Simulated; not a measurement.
# MnSn2: properties at the relaxed cell, part 3 of 3

The task, for MnSn2: relax it again with other functionals.

DFT PBE, scalar-relativistic, plane waves, PAW. The steps go on from the part before. Steps at another level of theory say so in their titles or inputs.

## (4) Changing settings: ecutwfc 250 eV, xc_grid 3, xc pbesol

The input, input.yaml:

```yaml
crystal:
  lattice:
    - [-3.2696229489, 3.2696229489, 2.6676510909]
    - [3.2696229489, -3.2696229489, 2.6676510909]
    - [3.2696229489, 3.2696229489, -2.6676510909]
  atoms:
    - { symbol: Mn, position: [0.75, 0.75, 0.0], spin: 2.73 }
    - { symbol: Mn, position: [0.25, 0.25, 0.0], spin: 2.73 }
    - { symbol: Sn, position: [0.1639934774, 0.6639934774, 0.8279869548] }
    - { symbol: Sn, position: [0.6639934774, 0.8360065226, 0.5] }
    - { symbol: Sn, position: [0.8360065226, 0.3360065226, 0.1720130452] }
    - { symbol: Sn, position: [0.3360065226, 0.1639934774, 0.5] }
basis:
  ecutwfc: "250 eV"
  xc_grid: 3
kpoints:
  mp_grid: { grid: [8, 8, 8] }
hamiltonian:
  xc: pbesol
  dispersion: d3bj
scf:
  occupations: { method: gaussian, width: 0.1 }
output:
  forces: true
  eigenvalues: true
  stress: true
magnetization:
  spin_polarized: true
```

On the command line:

```console
$ dft run input.yaml --threads 1 --pin off --max-ram 2560MiB --backend cpu --events-out ev --progress --plain --runs-dir out
```

The log of the run:

```text
Warning: basis.ecutwfc = 250 eV is below the records' recommended 420 eV, and the density's cutoff is lower with it unless basis.ecutrho_ratio is high enough to keep the records' density cutoff: compare with a run at a higher cutoff
Warning: RAYON_NUM_THREADS=1 ignored (pool sized by the plan → 1); use --threads N
Engine: dft, aarch64-unknown-linux-gnu
Pseudopotentials: kind: paw
Pseudopotential: Mn, paw, valence charge 15, recommended cutoff 420 eV (normal), Mn.paw
Pseudopotential: Sn, paw, valence charge 14, recommended cutoff 420 eV (normal), Sn.paw
Functional definition: PBEsol
  exchange = pbesol_x
  correlation = pbesol_c
Crystal: 6 atoms, lattice volume = 114.073 Å³
Basis set: ecut = 250 eV, 1003 PW (Γ), exchange–correlation on 90×90×90 points (27 copies of the dense FFT grid, shifted against one another)
Bands: 55, of which v1, the nominal top of the filled ones, is band 43 counted from 1 (42 counted from 0)
Symmetry: 16 space group operations
Space group: I4/mcm (ITA 140), of the structure as read, at distance tolerance 4.8e-5 Å
Magnetic group: BNS 140.541 (UNI 1201), of the structure as read, at distance tolerance 4.8e-5 Å
k-points: 59 of 512
Non-local potential: Mn, projectors of the file, l = 0: 3, l = 1: 2, l = 2: 3, l = 3: 1
Non-local potential: Sn, projectors of the file, l = 0: 2, l = 1: 2, l = 2: 2, l = 3: 2
PAW form: soft (Blöchl's): semilocal exchange-correlation on the pseudo side does not see the compensation charge
PAW frozen core: Mn, regenerated for the run's functional, and the local potential with it (the file was generated under x = pbe(κ = 0.804, μ = 0.2195149727645171), c = pbe(β = 0.06672455060314922))
PAW frozen core: Sn, regenerated for the run's functional, and the local potential with it (the file was generated under x = pbe(κ = 0.804, μ = 0.2195149727645171), c = pbe(β = 0.06672455060314922))
PAW one-centre angular grid: Mn, 590 points (default); XC on 64 Gauss nodes
PAW one-centre angular grid: Sn, 590 points (default); XC on 64 Gauss nodes
Initial density: superposition of atomic densities (chi_scale 0.1, normalization cell)
Starting moments: Σ|m| = 5.46 μB on 2 of 6 sites
Initial wavefunctions: pseudopotential atomic-orbital guess
Functional: x = pbesol(κ = 0.804, μ = 0.12345679012345678), c = pbesol(β = 0.046)
iter 1 solved again at ethr=2.81e-3 eV; its pass at ethr=3.10e-3 eV (dr2=2.41e0 eV) is discarded
SCF iter   1: F=—  HF=-31533.581829 eV  |F-HF|=—  |Δ(HF+E_count)|=         —  Δρ=2.77e-2 (↑2.77e-2 ↓2.11e-2)  dr2=2.42e0  dr2_m=2.73e-1  M=4.295 μB ∫|m|=5.075 μB  β_m=0.30  ethr=2.81e-3  ⟨swp⟩=1.1  Hψ=32455  notcnv=0
Mixer restart at iter 1: flushing history
preconditioner: auto → Kerker (q_TF=auto, 2.603 Å⁻¹)  [metal: Δε(μ)=0.011 eV  Ē_g=16.420 eV  σ=0.100 eV  W_gap=0.06  n_scr=34 (ndim 8)  ℏωp=29.1 eV  f_vac=0.000  D(μ)=2.83/eV (n_scr^D=16)]
spin=Collinear: Kerker preconditioning applied to the charge; magnetization (m = ρ↑ − ρ↓) channel mixes plain (no charge-response kernel on spin).
SCF iter   2: F=—  HF=-31533.209994 eV  |F-HF|=—  |Δ(HF+E_count)|=   3.72e-1  Δρ=1.93e-2 (↑1.36e-2 ↓1.93e-2)  dr2=2.99e0  dr2_m=6.61e-2  M=4.393 μB ∫|m|=5.267 μB  β_m=0.46  ethr=2.81e-3  ⟨swp⟩=2.1  Hψ=8985  notcnv=0
SCF iter   3: F=—  HF=-31534.118469 eV  |F-HF|=—  |Δ(HF+E_count)|=   9.08e-1  Δρ=1.74e-2 (↑1.45e-2 ↓1.74e-2)  dr2=2.92e0  dr2_m=2.15e-2  M=4.368 μB ∫|m|=5.279 μB  β_m=0.46  ethr=2.81e-3  ⟨swp⟩=2.0  Hψ=8121  notcnv=0  defer=438
SCF iter   4: F=—  HF=-31534.583156 eV  |F-HF|=—  |Δ(HF+E_count)|=   4.65e-1  Δρ=1.17e-2 (↑1.17e-2 ↓6.44e-3)  dr2=4.10e-1  dr2_m=2.50e-2  M=4.163 μB ∫|m|=5.102 μB  β_m=0.78  ethr=2.81e-3  ⟨swp⟩=2.4  Hψ=8895  notcnv=0  defer=538
SCF iter   5: F=—  HF=-31534.312939 eV  |F-HF|=—  |Δ(HF+E_count)|=   2.70e-1  Δρ=4.46e-3 (↑4.20e-3 ↓4.46e-3)  dr2=7.70e-2  dr2_m=1.30e-4  M=4.140 μB ∫|m|=5.183 μB  β_m=0.89  ethr=4.76e-4  ⟨swp⟩=2.2  Hψ=9839  notcnv=0  defer=531
SCF iter   6: F=—  HF=-31534.370304 eV  |F-HF|=—  |Δ(HF+E_count)|=   5.74e-2  Δρ=1.21e-3 (↑1.21e-3 ↓1.08e-3)  dr2=1.11e-3  dr2_m=1.11e-3  M=4.199 μB ∫|m|=5.273 μB  β_m=0.95  ethr=8.95e-5  ⟨swp⟩=2.1  Hψ=10930  notcnv=0  defer=531
SCF iter   7: F=—  HF=-31534.370090 eV  |F-HF|=—  |Δ(HF+E_count)|=   2.14e-4  Δρ=5.02e-4 (↑5.02e-4 ↓2.60e-4)  dr2=7.89e-4  dr2_m=1.69e-5  M=4.204 μB ∫|m|=5.291 μB  β_m=0.94  ethr=1.29e-6  ⟨swp⟩=2.0  Hψ=8833  notcnv=0  defer=517
SCF iter   8: F=—  HF=-31534.370003 eV  |F-HF|=—  |Δ(HF+E_count)|=   8.76e-5  Δρ=1.06e-4 (↑1.06e-4 ↓7.90e-5)  dr2=3.68e-5  dr2_m=4.41e-7  M=4.200 μB ∫|m|=5.289 μB  β_m=0.91  ethr=9.18e-7  ⟨swp⟩=2.0  Hψ=7550  notcnv=0  defer=517
SCF iter   9: F=—  HF=-31534.369993 eV  |F-HF|=—  |Δ(HF+E_count)|=         —  Δρ=4.02e-5 (↑4.02e-5 ↓3.04e-5)  dr2=7.14e-6  dr2_m=3.66e-8  M=4.201 μB ∫|m|=5.290 μB  β_m=0.91  ethr=4.28e-8  ⟨swp⟩=2.1  Hψ=10406  notcnv=0  defer=517
Mixer restart at iter 9: flushing history
SCF iter  10: F=—  HF=-31534.369995 eV  |F-HF|=—  |Δ(HF+E_count)|=   1.57e-6  Δρ=5.33e-5 (↑5.33e-5 ↓1.30e-5)  dr2=2.43e-6  dr2_m=6.15e-7  M=4.200 μB ∫|m|=5.289 μB  β_m=0.73  ethr=8.30e-9  ⟨swp⟩=2.0  Hψ=11391  notcnv=0  defer=517
SCF iter  11: F=—  HF=-31534.369994 eV  |F-HF|=—  |Δ(HF+E_count)|=   8.95e-7  Δρ=9.36e-6 (↑5.48e-6 ↓9.36e-6)  dr2=6.41e-7  dr2_m=1.35e-8  M=4.201 μB ∫|m|=5.290 μB  β_m=0.86  ethr=2.83e-9  ⟨swp⟩=2.0  Hψ=11347  notcnv=0  defer=517
SCF iter  12: F=—  HF=-31534.369994 eV  |F-HF|=—  |Δ(HF+E_count)|=   1.41e-7  Δρ=8.92e-6 (↑8.92e-6 ↓6.01e-6)  dr2=2.13e-7  dr2_m=2.41e-9  M=4.201 μB ∫|m|=5.289 μB  β_m=0.93  ethr=7.45e-10  ⟨swp⟩=2.0  Hψ=8031  notcnv=0  defer=517
SCF iter  13: F=—  HF=-31534.369994 eV  |F-HF|=—  |Δ(HF+E_count)|=   9.48e-9  Δρ=2.62e-6 (↑2.62e-6 ↓2.05e-6)  dr2=2.35e-8  dr2_m=1.07e-10  M=4.201 μB ∫|m|=5.290 μB  β_m=0.97  ethr=2.48e-10  ⟨swp⟩=2.0  Hψ=7445  notcnv=0  defer=517
SCF iter  14: F=-31534.369994 eV  HF=-31534.369994 eV  |F-HF|=1.22e-8  |Δ(HF+E_count)|=   1.18e-9  Δρ=1.66e-6 (↑1.66e-6 ↓1.59e-6)  dr2=1.32e-8  dr2_m=1.00e-11  M=4.201 μB ∫|m|=5.290 μB  ethr=2.74e-11  ⟨swp⟩=7.8  Hψ=21567  notcnv=0
SCF 1 converged in 14 iterations: F = -31534.369994 eV  dr2 = 1.32e-8
SCF converged after 14 iterations
Magnetization: 4.2006 μB (45.1003 up, 40.8997 down)
Absolute magnetization: 5.3036 μB (∫|ρ↑−ρ↓|, with the PAW one-centre terms)
Spin contamination: 0.3101 ħ² per cell (⟨S²⟩ above its minimum at these occupations)
Per-site moments (μB) at R_I (Å): [(2.2922678458875803, 1.1004060749962499), (2.29226784588758, 1.1004060749962499), (-0.0672135136276751, 1.1488650990933977), (-0.06721351362767491, 1.1488650990933975), (-0.06721351362767505, 1.1488650990933977), (-0.06721351362767503, 1.1488650990933977)]
Free energy (F): -31534.369994 eV
Harris-Foulkes:  -31534.369994 eV  (|F-HF|=1.22e-8)
Internal energy: -31534.354806 eV  (E = F + TS)
E sigma→0 (E₀):  -31534.362400 eV
Entropy (-TS):   -0.015187 eV (-2.531 meV/atom)
Fermi energy:    14.486298 eV
--- Per-component energies (eV) ---
  E_band       = -613.325844
  E_kinetic    = 1396.884753
  E_local      = -6986.209790  (includes V_loc(G=0)·N_el)
  E_nonlocal   = 376.772101
  E_hartree    = 3678.639839
  E_xc         = -1749.531781
  E_vxc        = -686.728969  (∫ρ·V_xc dr)
  E_paw        = -18826.227650  (= ΣΔE_a)
  E_vpaw       = -2071.332423  (= ΣTr[D̂ρ^β])
  E_aug_tail   = 0.000021  (compensation charges beyond the density's cutoff)
  E_ewald      = -9423.633031
  E_disp       = -2.527927  (pairwise vdW)
  E_core_change = 1.478660  (= ΣΔE_core)
  E_smearing   = -0.015187  (= −TS)
  E_closure    = -0.000000  (closes the sum)
  Σ components = -31534.369994   (vs F -31534.369994, Δ=0.00e0)
--- Forces (eV/Å), atoms counted from 1 ---
  atom   1  Mn    -0.00000000    -0.00000000     0.00000000
  atom   2  Mn    -0.00000000    -0.00000000     0.00000000
  atom   3  Sn    -0.05173203    -0.05173203    -0.00000000
  atom   4  Sn     0.05173203    -0.05173203    -0.00000000
  atom   5  Sn     0.05173203     0.05173203     0.00000000
  atom   6  Sn    -0.05173203     0.05173203     0.00000000
  max |Σ_I F_I| component: 5.55e-17 eV/Å
--- Stress (GPa, compression-positive) ---
       -1.815957       0.000000      -0.000000
        0.000000      -1.815957      -0.000000
        0.000000      -0.000000      -1.466403
  P = ⅓ Tr σ = -1.6994 GPa (-16.994 kbar)
--- Band table (eV; the first three rows and the last of 118) ---
  k-point 0 ↑: bands = ["-65.6491", "-65.6313", "-34.4984", "-34.4984", "-34.4926", "-34.4926", "-34.4262", "-34.2353", "-7.1079", "-7.1055", "-7.0871", "-7.0871", "-7.0817", "-7.0757", "-7.0757", "-7.0731", "-7.0228", "-6.9968", "-6.9906", "-6.9370", "-6.9370", "-6.9348", "-6.9345", "-6.9345", "-6.9126", "-6.8645", "-6.8645", "-6.8606", "2.6557", "7.8860", "9.1094", "9.1094", "10.8380", "10.8380", "11.3433", "11.5692", "11.8246", "11.9735", "12.2063", "12.2063", "12.7966", "12.8187", "13.0194", "13.4623", "13.6762", "13.6762", "14.7003", "14.7003", "14.7035", "14.9483", "17.9227", "18.8684", "18.8684", "19.2962", "19.8458"]
  k-point 1 ↑: bands = ["-65.6481", "-65.6308", "-34.4992", "-34.4938", "-34.4915", "-34.4901", "-34.4251", "-34.2305", "-7.1238", "-7.1095", "-7.1018", "-7.0939", "-7.0767", "-7.0741", "-7.0620", "-7.0487", "-7.0128", "-6.9913", "-6.9896", "-6.9486", "-6.9391", "-6.9331", "-6.9327", "-6.9120", "-6.8962", "-6.8756", "-6.8626", "-6.8528", "2.7712", "7.5482", "8.8606", "9.1460", "10.4792", "10.8830", "11.5438", "11.7800", "11.8012", "11.8737", "12.0448", "12.3842", "12.5004", "13.0904", "13.1166", "13.6741", "13.6874", "13.9283", "14.6440", "14.9852", "15.1107", "15.2739", "17.7586", "17.9783", "18.0237", "20.5046", "20.9800"]
  k-point 2 ↑: bands = ["-65.6486", "-65.6296", "-34.5047", "-34.4934", "-34.4868", "-34.4835", "-34.4228", "-34.2343", "-7.1468", "-7.1358", "-7.0928", "-7.0898", "-7.0758", "-7.0714", "-7.0523", "-7.0204", "-7.0046", "-6.9689", "-6.9659", "-6.9575", "-6.9574", "-6.9344", "-6.9330", "-6.9031", "-6.8968", "-6.8933", "-6.8646", "-6.8510", "3.1160", "6.6248", "8.5410", "9.2417", "10.4804", "10.9929", "11.1625", "11.2518", "11.9735", "11.9825", "12.1634", "12.4584", "12.5697", "13.1104", "13.1449", "13.5963", "13.6779", "14.7473", "14.9432", "15.6444", "15.8590", "16.1437", "17.0555", "17.4425", "18.3808", "21.1566", "21.3344"]
  k-point 58 ↓: bands = ["-63.2100", "-63.1849", "-32.1001", "-32.1001", "-32.0812", "-32.0591", "-32.0591", "-31.8846", "-7.1877", "-7.1674", "-7.1608", "-7.1154", "-7.0847", "-7.0847", "-7.0414", "-7.0414", "-7.0224", "-7.0198", "-7.0198", "-6.9918", "-6.9576", "-6.9562", "-6.9261", "-6.9261", "-6.9250", "-6.9062", "-6.9062", "-6.9043", "5.8170", "5.8170", "6.0566", "7.6782", "8.5165", "9.0090", "12.4364", "12.4364", "13.1182", "13.5931", "13.9574", "14.4739", "15.0190", "15.2325", "15.8867", "15.8867", "16.2888", "16.6271", "17.1898", "17.1898", "17.9355", "18.1770", "18.1770", "19.7120", "19.7120", "20.6510", "20.9601"]
```

Wall time 36 s (1 thread of Arm Neoverse V1, shared host); peak memory 0.57 GiB.

| run | ending | energy change | pressure (GPa) | gap (eV) | abs. moment (μB) | force (eV/Å) | cycles | time |
| --- | --- | --- | --- | --- | --- | --- | --- | --- |
| step 3 | converged | - | 0.0 | 0.00 | 5.32 | 0.00 | - | 6.1 min |
| variant | converged | not comparable | -1.7 | 0.00 | 5.30 | 0.07 | 14 | 36 s |

A change of functional puts the total energy on another scale; the pressure goes from 0.0 to -1.7 GPa and the largest force goes from 0.00 to 0.07 eV/Å. The cutoff and numerical grids changed too. The cutoff is under what these potentials recommend, as the log warns, so basis error is mixed in.

## (5) One structure, several functionals

Lengths are those of the vectors of the cell that was run.

| functional | a (Å) | b (Å) | c (Å) | volume (Å³/atom) | against the listed cell | gap on the mesh (eV) |
| --- | --- | --- | --- | --- | --- | --- |
| PBE | 5.422 | 5.422 | 5.422 | 19.91 | -0.3 % | 0.00 |
| LDA | 5.246 | 5.246 | 5.246 | 18.08 | -9.5 % | 0.00 |
| PBE+D3(BJ) | 5.338 | 5.338 | 5.338 | 19.01 | -4.8 % | 0.00 |

## (6) Results

The summary covers parts 1 to 3.

| quantity | value |
| --- | --- |
| step 4, run with ecutwfc 250 eV, xc_grid 3, xc pbesol (against step 3) | converged; the pressure goes from 0.0 to -1.7 GPa; the largest force goes from 0.00 to 0.07 eV/Å |

In words: The volumes rise in the order LDA, PBE+D3(BJ), PBE, over 10.1 %. PBE comes nearest to the reported cell (-0.3 %), which holds thermal expansion that these runs lack.
